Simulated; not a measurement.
Crystal: TaNbCN.

```
Ta Nb N C
1.0
     1.58245    0.91363    5.19178
    -1.58245    0.91363    5.19178
     0.00000   -1.82726    5.19178
Ta Nb N C
1 1 1 1
Direct
  0.25590 0.25590 0.25590
  0.74245 0.74245 0.74245
  0.50393 0.50393 0.50393
  0.99772 0.99772 0.99772
```

The cell comes from a database or a generator and needn't be the stable form of this composition.

Base run:

- Program: an electronic-structure code
- Functional: r2SCAN
- Potentials or basis: built-in PAW
- Cutoff: 500 eV (not typed: the program's choice for these potentials)
- k mesh: 10 × 10 × 10
- Occupations: fermi-dirac, width 0.05 eV
- Spin: no spin polarisation

Its results: band gap on the k mesh none (metal or under the smearing width); pressure -6.1 GPa; largest force 0.153 eV/Å.

**Question.** The run is repeated on the same cell with these changes: functional from r2SCAN to LDA; cutoff from 500 eV (not typed: the program's choice for these potentials) to 420 eV (not typed: the program's choice for these potentials). What comes out?

**Answer.** Band gap on the k mesh none (metal or under the smearing width); pressure -16.6 GPa; largest force 0.166 eV/Å.

Caveats: spin-orbit coupling is left out, which moves the levels of the heavy elements; the PAW data sets come from PBE, with cores solved anew for the run's functional, which leaves a small shift of forces and pressure.

Wall time of the runs with 4 atoms in the input: LDA band structure, 8.4 s; r2SCAN band structure, 15 s. They ran on 2 threads of Intel Xeon Platinum 8488C (Sapphire Rapids). The times give a sense of scale, and aren't a controlled comparison. The hosts were shared with other jobs. The program was a development build.
